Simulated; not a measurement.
# CH₆O₂SiZn: one molecule under many settings, part 2 of 2

Gaussian basis; the settings change from run to run.

### 9 B97M-V/STO-3G

File in.yaml:

```yaml
crystal:
  periodic: [false, false, false]
  atoms:
    - {symbol: C, position_ang: [-0.563988, 2.432564, -1.445328]}
    - {symbol: O, position_ang: [-1.315641, 1.536128, -0.672177]}
    - {symbol: Zn, position_ang: [-0.670239, 0.201921, 0.275455]}
    - {symbol: O, position_ang: [-0.202449, -1.135447, 1.311071]}
    - {symbol: Si, position_ang: [0.736776, -2.458002, 1.367712]}
    - {symbol: H, position_ang: [-0.012793, 1.936732, -2.255018]}
    - {symbol: H, position_ang: [0.157321, 3.007268, -0.849588]}
    - {symbol: H, position_ang: [-1.252435, 3.147965, -1.906980]}
    - {symbol: H, position_ang: [0.309733, -3.316665, 2.504119]}
    - {symbol: H, position_ang: [2.170623, -2.096284, 1.560769]}
    - {symbol: H, position_ang: [0.643101, -3.256180, 0.109965]}
basis:
  gaussian: {orbitals: STO-3G}
hamiltonian: {xc: {name: B97M-V}}
output: {forces: true}
```

The run is started by

```sh
$ dft run in.yaml --threads 2 --pin off --events-out ev --progress --plain --max-ram 22528MiB --backend cpu
```

Standard output:

```text
Functional definition: B97M-V
  name "B97M-V"
  cite "Mardirossian & Head-Gordon, J. Chem. Phys. 142, 074111 (2015) doi:10.1063/1.4907719"
  cite "Becke, J. Chem. Phys. 107, 8554 (1997) doi:10.1063/1.475007"
  cite "Vydrov & Van Voorhis, J. Chem. Phys. 133, 244103 (2010) doi:10.1063/1.3521275"
  # Of w^i u^j: cxij and so on, Table III.
  parameter cx00 = 1.000
  parameter cx01 = 1.308
  parameter cx02 = 1.901
  parameter cx10 = 0.416
  parameter cx11 = 3.070
  parameter css00 = 1.000
  parameter css02 = -1.855
  parameter css10 = -5.668
  parameter css32 = -20.497
  parameter css42 = -20.364
  parameter cos00 = 1.000
  parameter cos01 = 1.573
  parameter cos03 = -6.298
  parameter cos10 = 2.535
  parameter cos32 = -6.427
  parameter b = 6.0
  parameter c = 0.01
  gx(w, u) = cx00 + cx01*u + cx02*u^2 + (cx10 + cx11*u)*w
  gss(w, u) = css00 + css02*u^2 + css10*w + (css32*w^3 + css42*w^4)*u^2
  gos(w, u) = cos00 + cos01*u + cos03*u^3 + cos10*w + cos32*w^3*u^2
  exchange = spin_sum(e_x_unif_s*gx(b97_w, b97_u_x))
  correlation = spin_sum(e_c_pw_mod_same_spin*gss(b97_w, b97_u_same))
      + integral(e_c_pw_mod_opposite_spin*gos(b97_w_opposite, b97_u_opposite)) + vv10(b, c)
560 factors; integrals over basis functions are off by at most 1.4e-4 eV
mean field evaluation 1: about -59910.1629 eV, gradient 2.3e2 eV
mean field evaluation 2: about -60371.3440 eV, gradient 1.2e2 eV
mean field evaluation 4: about -59882.8205 eV, gradient 3.2e2 eV
mean field evaluation 8: about -60443.0225 eV, gradient 2.3e2 eV
mean field evaluation 16: about -60796.5631 eV, gradient 2.2e0 eV
mean field evaluation 32: about -60796.3501 eV, gradient 2.3e-2 eV
mean field evaluation 64: about -60765.1180 eV, gradient 7.6e1 eV
mean field evaluation 96: about -60796.3496 eV, gradient 3.4e-2 eV
mean field evaluation 128: about -60795.6371 eV, gradient 1.5e1 eV
mean field evaluation 160: about -60794.7232 eV, gradient 2.2e1 eV
mean field -60796.35039945 eV, -2234.2246679336 hartree, gradient 3.7e-6 eV, S^2 0.000000; 6 other end points of the search recorded, 0 dependent functions left out
the calculation of the forces begins
reference -60796.35044250 eV, -2234.2246695154 hartree; 36, 36 occupied and 12, 12 virtual orbitals, 560 factors
Total energy: -60796.35044250 eV, -2234.2246695154 hartree
Atom 0 at    -0.563988     2.432564    -1.445328 Å, force     0.754365     0.527413    -0.421116 eV/Å
Atom 1 at    -1.315641     1.536128    -0.672177 Å, force     0.484532    -5.309586     4.008887 eV/Å
Atom 2 at    -0.670239     0.201921     0.275455 Å, force     0.233038    -0.908205     0.573321 eV/Å
Atom 3 at    -0.202449    -1.135447     1.311071 Å, force    -2.864964     6.224720    -3.312678 eV/Å
Atom 4 at     0.736776    -2.458002     1.367712 Å, force     1.436798    -1.912075    -0.342254 eV/Å
Atom 5 at    -0.012793     1.936732    -2.255018 Å, force     0.328312    -0.059698    -0.394225 eV/Å
Atom 6 at     0.157321     3.007268    -0.849588 Å, force     0.387098     0.335631     0.090139 eV/Å
Atom 7 at    -1.252435     3.147965    -1.906980 Å, force    -0.233357     0.382023    -0.260815 eV/Å
Atom 8 at     0.309733    -3.316665     2.504119 Å, force     0.233327     0.560640    -0.670792 eV/Å
Atom 9 at     2.170623    -2.096284     1.560769 Å, force    -0.851432    -0.232601    -0.069565 eV/Å
Atom 10 at     0.643101    -3.256180     0.109965 Å, force     0.092282     0.391737     0.799097 eV/Å
Dipole moment:     0.127884     0.041477    -0.061165 e Å
```

It took 1.7 min on 2 threads of AMD EPYC 7R13, shared host.

Largest force 7.611 eV/Å, dipole 0.71 D.

### 10 r2SCAN50/def2-TZVPD

This run has atoms shaken by 0.03 Å.

File in.yaml:

```yaml
crystal:
  periodic: [false, false, false]
  atoms:
    - {symbol: C, position_ang: [-0.562897, 2.372450, -1.492462]}
    - {symbol: O, position_ang: [-1.348446, 1.547084, -0.714909]}
    - {symbol: Zn, position_ang: [-0.667645, 0.184629, 0.256339]}
    - {symbol: O, position_ang: [-0.175336, -1.119897, 1.355133]}
    - {symbol: Si, position_ang: [0.737210, -2.472331, 1.311082]}
    - {symbol: H, position_ang: [-0.016665, 1.941261, -2.250405]}
    - {symbol: H, position_ang: [0.138641, 3.031361, -0.896598]}
    - {symbol: H, position_ang: [-1.266888, 3.113077, -1.863527]}
    - {symbol: H, position_ang: [0.365229, -3.320050, 2.485779]}
    - {symbol: H, position_ang: [2.222585, -2.112540, 1.554799]}
    - {symbol: H, position_ang: [0.642979, -3.248639, 0.131698]}
basis:
  gaussian: {orbitals: def2-TZVPD}
hamiltonian: {xc: {name: r2SCAN50}}
output: {forces: true}
```

Launched as before.

Standard output:

```text
Functional definition: r2SCAN50
  name "r2SCAN50"
  cite "Bursch, Neugebauer, Ehlert & Grimme, J. Chem. Phys. 156, 134105 (2022) doi:10.1063/5.0086040"
  cite "Furness, Kaplan, Ning, Perdew & Sun, J. Phys. Chem. Lett. 11, 8208 (2020) doi:10.1021/acs.jpclett.0c02405"
  cite "Furness, Kaplan, Ning, Perdew & Sun, J. Phys. Chem. Lett. 11, 9248 (2020) doi:10.1021/acs.jpclett.0c03077"
  parent r2scan
  parameter a = 0.5
  parameter k0 = 0.174
  parameter k1 = 0.065
  parameter a1 = 4.9479
  exchange = (1 - a)*r2scan_x(k0 = k0, k1 = k1, a1 = a1) + a*exact_x
  correlation = r2scan_c
1837 factors; their error is unknown
mean field evaluation 1: about -61514.1845 eV, gradient 6.9e1 eV
mean field evaluation 2: about -61506.8172 eV, gradient 9.7e1 eV
mean field evaluation 4: about -61522.3286 eV, gradient 4.0e0 eV
mean field evaluation 8: about -61522.3465 eV, gradient 2.3e-1 eV
mean field evaluation 16: about -61522.6109 eV, gradient 5.1e-4 eV
mean field -61522.61086882 eV, -2260.9142479056 hartree, gradient 1.8e-5 eV, S^2 0.000000; 0 other end points of the search recorded, 0 dependent functions left out
the calculation of the forces begins
reference -61522.61088105 eV, -2260.9142483550 hartree; 36, 36 occupied and 229, 229 virtual orbitals, 1837 factors
Total energy: -61522.61088105 eV, -2260.9142483550 hartree
Atom 0 at    -0.562897     2.372450    -1.492462 Å, force    -1.087720     3.018533     2.579160 eV/Å
Atom 1 at    -1.348446     1.547084    -0.714909 Å, force     0.826069    -1.607700     0.782076 eV/Å
Atom 2 at    -0.667645     0.184629     0.256339 Å, force    -0.382109     0.442446    -0.096761 eV/Å
Atom 3 at    -0.175336    -1.119897     1.355133 Å, force     0.322711    -0.383777    -0.802061 eV/Å
Atom 4 at     0.737210    -2.472331     1.311082 Å, force     0.754986     1.447599     2.316708 eV/Å
Atom 5 at    -0.016665     1.941261    -2.250405 Å, force     0.967897    -1.205052    -1.713793 eV/Å
Atom 6 at     0.138641     3.031361    -0.896598 Å, force    -0.451271    -1.002847    -0.393270 eV/Å
Atom 7 at    -1.266888     3.113077    -1.863527 Å, force     0.240295    -0.035275    -0.720635 eV/Å
Atom 8 at     0.365229    -3.320050     2.485779 Å, force    -0.016227     0.108719    -0.378001 eV/Å
Atom 9 at     2.222585    -2.112540     1.554799 Å, force    -0.985908    -0.229416    -0.380731 eV/Å
Atom 10 at     0.642979    -3.248639     0.131698 Å, force    -0.188724    -0.553231    -1.192692 eV/Å
Dipole moment:     0.118249     0.104302    -0.254500 e Å
```

Wall time 16 s (2 threads of AMD EPYC 7R13, shared host); peak memory 1 GiB.

Largest force 4.117 eV/Å, dipole 1.44 D.

### 11 The runs in one table

| level | charge | multiplicity | geometry | functions | energy (eV) | time |
| --- | --- | --- | --- | --- | --- | --- |
| SVWN5/6-31G* | 0 | 1 | shaken, point charge | 112 | -61368.165 | 1.4 s |
| rPW86-PBE/cc-pVTZ-DK | 0 | 1 | shaken | 276 | -62035.494 | 14 s |
| r2SCAN0/def2-TZVP | 0 | 1 | relaxed | 214 | -61524.602 | 7.5 s |
| SPW92/cc-pVTZ-DK | -1 | 2 | relaxed | 276 | -61846.431 | 2.9 s |
| revPBE/def2-SVP | 0 | 1 | shaken | 121 | -61497.465 | 1.9 s |
| RPA/ANO-RCC-VTZP | 0 | 1 | shaken | 267 | -61944.430 | 3.9 min |
| revPBE/6-31G* | 0 | 1 | relaxed | 112 | -61512.138 | 2 s |
| B97M-V/STO-3G | 0 | 1 | relaxed | 48 | -60796.350 | 1.7 min |
| r2SCAN50/def2-TZVPD | 0 | 1 | shaken | 265 | -61522.611 | 16 s |

### 12 What came out

The summary covers parts 1 to 2.

| quantity | value |
| --- | --- |
| runs | 9 |
| quickest | SVWN5/6-31G*, 1.4 s |
| slowest | RPA/ANO-RCC-VTZP, 3.9 min |
| spread of total energies, same state and geometry | 728.3 eV |
| dipole, same state and geometry | 0.71 to 1.56 D |

In words: RPA/ANO-RCC-VTZP took 166 times as long as SVWN5/6-31G*. The jobs differ in tasks and options as well as level. Total energies at one charge and spin differ by 728 eV between levels, so only differences within one level mean anything. At the PBE0-D4/def2-TZVP geometry and in the same state, runs without warnings or point charges leave forces up to 7.61 eV/Å (B97M-V/STO-3G), against 24.7 eV/Å where the atoms were moved.
